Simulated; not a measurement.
# As: stress in a strained cell

As is deformed so: equal xx and yy strain of +1 %. What stress and forces result, by LAPW, PAW and all-electron datasets made for the crystal?

Method: DFT LDA, scalar-relativistic.

### Step 1. The starting structure

Symmetry: R-3m, No. 166, trigonal system. The conventional cell has a = 3.759 Å, b = 3.759 Å, c = 10.457 Å, α = 90.00°, β = 90.00°, γ = 120.00°. As (site symmetry 3m) has 3 As at 2.52 Å as nearest neighbours.

As a file:

```xyz
2
Lattice="1.8797 1.0853 3.4858 -1.8797 1.0853 3.4858 0.0000 -2.1705 3.4858" Properties=species:S:1:pos:R:3 pbc="T T T"
As    0.0000    0.0000    2.3795
As    0.0000    0.0000    8.0779
```

Atoms are numbered in the order of the input: As1, As2.

### Step 2. After the deformation

Space group R-3m before, R-3m after.

### Step 3. Full-potential LAPW

The input, input.yaml:

```yaml
crystal:
  lattice:
    - [1.8985469521, 1.0961265938, 3.48577]
    - [-1.8985469521, 1.0961265938, 3.48577]
    - [0.0, -2.1922531877, 3.48577]
  atoms:
    - { symbol: As, position: [0.22754, 0.22754, 0.22754] }
    - { symbol: As, position: [0.77246, 0.77246, 0.77246] }
kpoints:
  mp_grid: { grid: [13, 13, 13] }
  band_path:
    path:
      - [0.0, 0.0, 0.0]
      - [0.5, 0.5, 0.5]
      - [0.7674109782, 0.2325890218, 0.5]
      - [0.5, -0.2325890218, 0.2325890218]
      - [0.5, 0.0, 0.0]
      - [0.0, 0.0, 0.0]
      - [0.3662945109, -0.3662945109, 0.0]
      - [0.6337054891, 0.0, 0.3662945109]
      - [0.5, 0.0, 0.5]
    npoints: 5
scf:
  occupations: { method: fermi_dirac, width: 0.05 }
hamiltonian:
  xc: lda
  pseudopotentials: { kind: all_electron, lapw: { basis_error: 0.001 } }
output:
  forces: true
  stress: true
  eigenvalues: true
```

Started as:

```bash
$ dft run input.yaml --threads 1 --pin off --max-ram 3072MiB --backend cpu --events-out ev --progress --plain --runs-dir out
```

Output, shortened:

```text
LAPW: plane waves up to 8.610 Å⁻¹, error target 1.0e-3 eV per atom; small_component_spin mean_spin; As in spheres of 1.268 Å, 23 of its electrons in bands, Dirac shells []
[...]
Pseudopotentials: kind: all_electron
Pseudopotential: As, LAPW, valence charge 23, Koelling and Harmon's equation, gaussian nucleus
Functional definition: SPW92
[...]
Crystal: 2 atoms, lattice volume = 43.524 Å³
Basis set: ecut = 282.43858588437206 eV, 465 PW (Γ), exchange–correlation at level 2
Bands: 28, of which v1, the nominal top of the filled ones, is band 23 counted from 1 (22 counted from 0)
Symmetry: 12 space group operations
Space group: R-3m (ITA 166), of the structure as read, at distance tolerance 3.5e-5 Å
k-points: 231 of 2197
[...]
SCF iter   1: F=—  HF=-122883.168109 eV  |F-HF|=—  |Δ(HF+E_count)|=         —  Δρ=1.88e-2  dr2=1.16e-1  ethr=2.50e-4  ⟨swp⟩=3.0  Hψ=41990  notcnv=0
[...]
the basis was enlarged: its passes take 105.4 KiB over the memory plan, 1 of 1 planned eigensolver slots
[...]
SCF iter   9: F=-122883.131546 eV  HF=-122883.131546 eV  |F-HF|=8.96e-9  |Δ(HF+E_count)|=   1.54e-7  Δρ=5.57e-6  dr2=1.54e-8  ethr=1.64e-10  ⟨swp⟩=2.0  Hψ=18889  notcnv=0
[...]
NSCF: frozen V_eff on 41 k-points
SCF converged after 9 iterations
Free energy (F): -122883.131546 eV
[...]
E sigma→0 (E₀):  -122883.131108 eV
Entropy (-TS):   -0.000875 eV (-0.438 meV/atom)
Fermi energy:    10.911890 eV
[...]
--- Forces (eV/Å), atoms counted from 1 ---
  atom   1  As     0.00000000     0.00000000    -0.02100104
  atom   2  As     0.00000000    -0.00000000     0.02100104
[...]
--- Stress (GPa, compression-positive) ---
       -3.165076       0.000000       0.000000
        0.000000      -3.165076      -0.000000
       -0.000000      -0.000000      -2.972306
  P = ⅓ Tr σ = -3.1008 GPa (-31.008 kbar)
--- Band table (eV; the first three rows and the last of 231) ---
[...]
```

It took 68 s on 1 thread of Arm Neoverse V1, shared host; peak memory 0.69 GiB.

Read from it: pressure -3.10 GPa; no gap; largest force 0.021 eV/Å.

### Step 4. PAW with frozen cores

The input, input.yaml:

```yaml
crystal:
  lattice:
    - [1.8985469521, 1.0961265938, 3.48577]
    - [-1.8985469521, 1.0961265938, 3.48577]
    - [0.0, -2.1922531877, 3.48577]
  atoms:
    - { symbol: As, position: [0.22754, 0.22754, 0.22754] }
    - { symbol: As, position: [0.77246, 0.77246, 0.77246] }
kpoints:
  mp_grid: { grid: [13, 13, 13] }
scf:
  occupations: { method: fermi_dirac, width: 0.05 }
hamiltonian:
  xc: lda
  pseudopotentials: { kind: paw }
output:
  forces: true
  stress: true
  eigenvalues: true
  efg: { contact_densities: true }
```

Started as:

```bash
$ dft run input.yaml --threads 1 --pin off --max-ram 3072MiB --backend cpu --events-out ev --progress --plain --runs-dir out
```

Output, shortened:

```text
[...]
Pseudopotentials: kind: paw
Pseudopotential: As, paw, valence charge 15, recommended cutoff 420 eV (normal)
[... 1 set-up line as earlier in the session ...]
[...]
Crystal: 2 atoms, lattice volume = 43.524 Å³
Basis set: ecut = 420 eV, 851 PW (Γ)
Bands: 19, of which v1, the nominal top of the filled ones, is band 15 counted from 1 (14 counted from 0)
[... 2 set-up lines as earlier in the session ...]
k-points: 231 of 2197
[...]
SCF iter   1: F=—  HF=-9547.319433 eV  |F-HF|=—  |Δ(HF+E_count)|=         —  Δρ=4.78e-3  dr2=4.74e-3  ethr=1.77e-3  ⟨swp⟩=5.9  Hψ=20658  notcnv=0
[...]
SCF iter   7: F=-9547.316872 eV  HF=-9547.316872 eV  |F-HF|=9.27e-9  |Δ(HF+E_count)|=   2.28e-7  Δρ=5.65e-6  dr2=2.78e-8  ethr=3.33e-10  ⟨swp⟩=5.0  Hψ=19355  notcnv=0
[...]
SCF converged after 7 iterations
Free energy (F): -9547.316872 eV
[...]
  atom   1  As     0.00000000     0.00000000    -0.02021094
  atom   2  As     0.00000000    -0.00000000     0.02021094
[...]
--- Stress (GPa, compression-positive) ---
       -3.184412      -0.000000       0.000000
        0.000000      -3.184412      -0.000000
        0.000000      -0.000000      -2.993632
  P = ⅓ Tr σ = -3.1208 GPa (-31.208 kbar)
--- PAW observables at the nuclei: V_zz in 10²¹ V/m², potentials from the cell's mean, atoms counted from 1 ---
  atom   1  As V_zz =    -4.944218   η = 0.0000   by run symmetry: allowed
            electrostatic potential = -4515.180928 V   contact ρ = 234378.577699 e/Å³
  atom   2  As V_zz =    -4.944218   η = 0.0000   by run symmetry: allowed
            electrostatic potential = -4515.180928 V   contact ρ = 234378.577699 e/Å³
--- Band table (eV; the first three rows and the last of 231) ---
  k-point 0: bands = ["-26.1247", "-26.1247", "-26.0822", "-26.0822", "-26.0522", "-26.0183", "-26.0183", "-26.0066", "-25.9760", "-25.9760", "-4.6634", "4.2813", "7.8659", "8.2630", "8.2630", "12.0035", "13.1592", "13.1592", "17.0509"]
[...]
```

Wall time 10 s (1 thread of Arm Neoverse V1, shared host); peak memory 0.43 GiB.

Read from it: pressure -3.12 GPa; no gap; largest force 0.020 eV/Å; Vzz As1 -4.94 (η = 0.00) (10²¹ V/m²).

### Step 5. All-electron PAW on datasets made for the crystal

Edit input.yaml of step 4 so:

```diff
@@ -14,3 +14,3 @@
   xc: lda
-  pseudopotentials: { kind: paw }
+  pseudopotentials: { kind: all_electron, datasets: crystal }
 output:
```

Started as:

```bash
$ dft run input.yaml --threads 1 --pin off --max-ram 3072MiB --backend cpu --events-out ev --progress --plain --runs-dir out
```

Output, shortened:

```text
[...]
[... 1 set-up line as earlier in the session ...]
Pseudopotential: As, paw, valence charge 15, recommended cutoff 240 eV (normal), Koelling and Harmon's equation, gaussian nucleus
[... 1 set-up line as earlier in the session ...]
[...]
Crystal: 2 atoms, lattice volume = 43.524 Å³
Basis set: ecut = 240 eV, 375 PW (Γ)
Bands: 9, of which v1, the nominal top of the filled ones, is band 5 counted from 1 (4 counted from 0)
[... 2 set-up lines as earlier in the session ...]
k-points: 231 of 2197
[...]
SCF iter   1: F=—  HF=-122883.157222 eV  |F-HF|=—  |Δ(HF+E_count)|=         —  Δρ=2.27e-2  dr2=1.63e-1  ethr=1.73e-3  ⟨swp⟩=3.4  Hψ=13271  notcnv=0
[...]
SCF iter   8: F=-122883.132203 eV  HF=-122883.132203 eV  |F-HF|=1.75e-9  |Δ(HF+E_count)|=   8.88e-9  Δρ=3.30e-6  dr2=4.26e-9  ethr=9.67e-10  ⟨swp⟩=2.3  Hψ=3371  notcnv=0
[...]
--- Forces (eV/Å), atoms counted from 1 ---
  atom   1  As     0.00000000     0.00000000    -0.02088013
  atom   2  As    -0.00000000    -0.00000000     0.02088013
[...]
--- Stress (GPa, compression-positive) ---
       -3.169027       0.000000       0.000000
        0.000000      -3.169027      -0.000000
        0.000000      -0.000000      -2.976520
  P = ⅓ Tr σ = -3.1049 GPa (-31.049 kbar)
  It holds what live shells' own plane waves past their cutoff add
--- PAW observables at the nuclei: V_zz in 10²¹ V/m², potentials from the cell's mean, atoms counted from 1 ---
  atom   1  As V_zz =    -5.008025   η = 0.0000   by run symmetry: allowed
            electrostatic potential = -4511.680822 V   contact ρ = 234445.766839 e/Å³
  atom   2  As V_zz =    -5.008025   η = 0.0000   by run symmetry: allowed
            electrostatic potential = -4511.680822 V   contact ρ = 234445.766839 e/Å³
--- Band table (eV; the first three rows and the last of 231) ---
  k-point 0: bands = ["-4.0118", "4.9288", "8.5156", "8.9141", "8.9141", "12.6566", "13.8099", "13.8099"]
[...]
```

Wall time 12 s (1 thread of Arm Neoverse V1, shared host); peak memory 0.45 GiB.

Result: pressure -3.10 GPa; no gap; largest force 0.021 eV/Å; Vzz As1 -5.01 (η = 0.00) (10²¹ V/m²).

### Step 6. Side by side

Stress (GPa, compression positive):

```csv
method,xx,yy,zz,yz,xz,xy
LAPW,-3.17,-3.17,-2.97,0.00,0.00,0.00
PAW,-3.18,-3.18,-2.99,0.00,0.00,0.00
crystal datasets,-3.17,-3.17,-2.98,0.00,0.00,0.00
```

Forces (eV/Å):

```csv
atom,LAPW x,LAPW y,LAPW z,PAW x,PAW y,PAW z,crystal datasets x,crystal datasets y,crystal datasets z
As1,0.000,0.000,-0.021,0.000,0.000,-0.020,0.000,0.000,-0.021
As2,0.000,0.000,0.021,0.000,0.000,0.020,0.000,0.000,0.021
```

| method | pressure (GPa) | largest force (eV/Å) | Vzz As1 (10²¹ V/m²) | SCF cycles, all passes |
| --- | --- | --- | --- | --- |
| LAPW | -3.10 | 0.021 | – | 9 |
| PAW | -3.12 | 0.020 | -4.94 | 7 |
| crystal datasets | -3.10 | 0.021 | -5.01 | 8 |

### Step 7. Summary of results

| quantity | value |
| --- | --- |
| pressure | LAPW -3.10, PAW -3.12, crystal datasets -3.10 GPa |
| largest shear or deviatoric stress (LAPW) | 0.13 GPa |

In words: The largest part of the stress beyond the pressure is 0.13 GPa in size, in the zz component; the atoms are carried along and not relaxed. No run of the undeformed cell stands beside it, so the pressure holds what the given cell had before the change. PAW: stress within 0.02 GPa of LAPW, forces within 1 meV/Å. Crystal datasets: stress within 0.01 GPa of LAPW, forces within 1 meV/Å.
